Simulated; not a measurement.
# Hf5Re24: a trial structure relaxed

Aim: relax Hf5Re24 from this start, structure listed in a database for this formula (I-43m, No. 217), and see where it ends.

Computed with an electronic-structure code (DFT PBE, scalar-relativistic, plane waves, PAW, unless a step's input says otherwise).

### Step 1. The structure to begin with

The structure is cubic, space group I-43m (No. 217). Conventional cell: a = 9.730 Å, b = 9.730 Å, c = 9.730 Å, α = 90.00°, β = 90.00°, γ = 90.00°. Hf (site symmetry 3m) has 15 Re at 2.77 to 3.22 Å and 1 Hf at 3.14 Å as nearest neighbours. Hf (site symmetry -43m) is surrounded by 12 Re at 3.04 Å and 4 Hf at 3.14 Å. Re (site symmetry m) is surrounded by 11 Re at 2.54 to 2.92 Å and 1 Hf at 2.77 Å. Around Re (site symmetry m) lie 8 Re at 2.50 to 2.89 Å.

Structure file:

```cif
data_structure
_symmetry_space_group_name_H-M 'P 1'
_symmetry_Int_Tables_number 1
_cell_length_a 8.4263
_cell_length_b 8.4263
_cell_length_c 8.4263
_cell_angle_alpha 109.471
_cell_angle_beta 109.471
_cell_angle_gamma 109.471
_cell_volume 460.56
loop_
_atom_site_label
_atom_site_type_symbol
_atom_site_fract_x
_atom_site_fract_y
_atom_site_fract_z
_atom_site_occupancy
Hf1 Hf 0.00000 0.62790 0.00000 1
Hf2 Hf 0.00000 0.00000 0.00000 1
Hf3 Hf 0.37210 0.37210 0.37210 1
Hf4 Hf 0.62790 0.00000 0.00000 1
Hf5 Hf 0.00000 0.00000 0.62790 1
Re1 Re 0.60403 0.60403 0.28087 1
Re2 Re 0.80644 0.80644 0.18194 1
Re3 Re 0.80644 0.18194 0.80644 1
Re4 Re 0.28087 0.60403 0.60403 1
Re5 Re 0.00000 0.67684 0.39597 1
Re6 Re 0.32316 0.71913 0.32316 1
Re7 Re 0.67684 0.00000 0.39597 1
Re8 Re 0.62450 0.81806 0.62450 1
Re9 Re 0.32316 0.32316 0.71913 1
Re10 Re 0.37550 0.19356 0.00000 1
Re11 Re 0.39597 0.00000 0.67684 1
Re12 Re 0.00000 0.39597 0.67684 1
Re13 Re 0.37550 0.00000 0.19356 1
Re14 Re 0.62450 0.62450 0.81806 1
Re15 Re 0.39597 0.67684 0.00000 1
Re16 Re 0.81806 0.62450 0.62450 1
Re17 Re 0.00000 0.37550 0.19356 1
Re18 Re 0.00000 0.19356 0.37550 1
Re19 Re 0.67684 0.39597 0.00000 1
Re20 Re 0.18194 0.80644 0.80644 1
Re21 Re 0.60403 0.28087 0.60403 1
Re22 Re 0.71913 0.32316 0.32316 1
Re23 Re 0.19356 0.37550 0.00000 1
Re24 Re 0.19356 0.00000 0.37550 1
```

### Step 2. Probe: one point at the start

Input file input.yaml:

```yaml
crystal:
  lattice:
    - [-4.8649109896, 4.8649109896, 4.8649109896]
    - [4.8649109896, -4.8649109896, 4.8649109896]
    - [4.8649109896, 4.8649109896, -4.8649109896]
  atoms:
    - { symbol: Hf, position: [0.0, 0.62789637, 0.0] }
    - { symbol: Hf, position: [0.0, 0.0, 0.0] }
    - { symbol: Hf, position: [0.37210363, 0.37210363, 0.37210363] }
    - { symbol: Hf, position: [0.62789637, 0.0, 0.0] }
    - { symbol: Hf, position: [0.0, 0.0, 0.62789637] }
    - { symbol: Re, position: [0.60402717, 0.60402717, 0.2808656] }
    - { symbol: Re, position: [0.80643873, 0.80643873, 0.18193883] }
    - { symbol: Re, position: [0.80643873, 0.18193883, 0.80643873] }
    - { symbol: Re, position: [0.2808656, 0.60402717, 0.60402717] }
    - { symbol: Re, position: [0.0, 0.67683843, 0.39597283] }
    - { symbol: Re, position: [0.32316157, 0.7191344, 0.32316157] }
    - { symbol: Re, position: [0.67683843, 0.0, 0.39597283] }
    - { symbol: Re, position: [0.6244999, 0.81806117, 0.6244999] }
    - { symbol: Re, position: [0.32316157, 0.32316157, 0.7191344] }
    - { symbol: Re, position: [0.3755001, 0.19356127, 0.0] }
    - { symbol: Re, position: [0.39597283, 0.0, 0.67683843] }
    - { symbol: Re, position: [0.0, 0.39597283, 0.67683843] }
    - { symbol: Re, position: [0.3755001, 0.0, 0.19356127] }
    - { symbol: Re, position: [0.6244999, 0.6244999, 0.81806117] }
    - { symbol: Re, position: [0.39597283, 0.67683843, 0.0] }
    - { symbol: Re, position: [0.81806117, 0.6244999, 0.6244999] }
    - { symbol: Re, position: [0.0, 0.3755001, 0.19356127] }
    - { symbol: Re, position: [0.0, 0.19356127, 0.3755001] }
    - { symbol: Re, position: [0.67683843, 0.39597283, 0.0] }
    - { symbol: Re, position: [0.18193883, 0.80643873, 0.80643873] }
    - { symbol: Re, position: [0.60402717, 0.2808656, 0.60402717] }
    - { symbol: Re, position: [0.7191344, 0.32316157, 0.32316157] }
    - { symbol: Re, position: [0.19356127, 0.3755001, 0.0] }
    - { symbol: Re, position: [0.19356127, 0.0, 0.3755001] }
basis:
  ecutwfc: 420
kpoints:
  mp_grid: { grid: [4, 4, 4] }
hamiltonian:
  xc: pbe
scf:
  occupations: { method: gaussian, width: 0.1 }
  lower_state_search: "off"
output:
  forces: true
  stress: true
  eigenvalues: true
```

Run with:

```bash
dft run input.yaml --threads 4 --pin off --max-ram 10240MiB --backend cpu --events-out ev --progress --plain --runs-dir out
```

Output, shortened:

```text
Warning: RAYON_NUM_THREADS=4 ignored (pool sized by the plan → 4); use --threads N
[...]
Pseudopotentials: kind: paw
Pseudopotential: Hf, paw, valence charge 26, recommended cutoff 420 eV (normal), Hf.paw
Pseudopotential: Re, paw, valence charge 15, recommended cutoff 420 eV (normal), Re.paw
Functional definition: PBE
[...]
Crystal: 29 atoms, lattice volume = 460.558 Å³
Basis set: ecut = 420 eV, 8949 PW (Γ), exchange–correlation on 120×120×120 points (8 copies of the dense FFT grid, shifted against one another)
Bands: 294, of which v1, the nominal top of the filled ones, is band 245 counted from 1 (244 counted from 0)
Symmetry: 24 space group operations
[...]
Entropy (-TS):   -0.111162 eV (-3.833 meV/atom)
Fermi energy:    23.446778 eV
[...]
--- Forces (eV/Å), atoms counted from 1 ---
  atom   1  Hf     0.05049540    -0.05049540     0.05049540
  atom   2  Hf    -0.00000000    -0.00000000    -0.00000000
  atom   3  Hf    -0.05049540    -0.05049540    -0.05049540
  atom   4  Hf    -0.05049540     0.05049540     0.05049540
  atom   5  Hf     0.05049540     0.05049540    -0.05049540
  atom   6  Re    -0.00931812    -0.00931812     0.00663713
  atom   7  Re     0.01303157     0.01303157    -0.07224768
  atom   8  Re     0.01303157    -0.07224768     0.01303157
[...]
--- Stress (GPa, compression-positive) ---
        3.426276       0.000000      -0.000000
        0.000000       3.426276      -0.000000
       -0.000000      -0.000000       3.426276
  P = ⅓ Tr σ = 3.4263 GPa (34.263 kbar)
--- Band table (eV; the first three rows and the last of 8) ---
[...]
```

Wall time 49 s (4 threads of Arm Neoverse V2, shared host); peak memory 2.9 GiB.

From the probe: pressure 3.4 GPa, largest force 0.09 eV/Å, gap on this mesh none (metal). The gap decides the next run's mesh: 6×6×6 points.

[end of part 1 of 3]
